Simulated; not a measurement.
# Be in [He] 2s2: an all-electron calculation

What are the levels of neutral beryllium, how large are its shells, and how does its energy divide?

The numbers are computed with a radial shooting solver on a logarithmic mesh, Libxc functionals (scalar-relativistic Kohn-Sham, PBE, spin-polarised, spherical densities, finite nucleus), except any that are marked as measured or tabulated.

**1. What is computed**

```
element            : beryllium (Z = 4)
charge             : 0
electrons          : 4
configuration      : [He] 2s2
nuclear rms radius : 2.519 fm
```

The outer shells:

Be
```
[He] core
2s [↑↓]
```

**2. Self-consistent calculation**

Input:

```text
Z 4
configuration [He] 2s2
relativity scalar-relativistic
functional pbe,pbe
spin polarised
nucleus finite rms 2.519 fm
c 137.035999084
```

The run is started by

```sh
$ python run_ks.py task.json out
```

This one command runs every case of the session in turn.

Q: Predict the outcome of this run.

The runs gave:

```
                        quantity                   value
                    total energy       -14.63287 hartree
exchange-correlation share of it                 18.59 %
                            −T/E                  0.9955
          highest occupied level           2s, -5.610 eV
    most extended occupied level  2s up, <r> = 2.60 bohr
 radius at density 0.001 e/bohr³               4.12 bohr
    maxima of the radial density                       2
         ionisation energy, NIST         9.323 (exp.) eV
```

What this shows: 2 principal shells are occupied and 2 maxima appear in the radial density. Minus the highest eigenvalue, 5.610 eV, is 60 % of the tabulated ionisation energy (9.323 eV); the potential of a semilocal functional falls off too fast, so its top eigenvalue is too shallow. 

**Sources of the measured values.**

From NIST: ionisation energy of Be 9.3227 eV.

The run behind this took 0.08 s of wall time on one thread (processor not recorded).
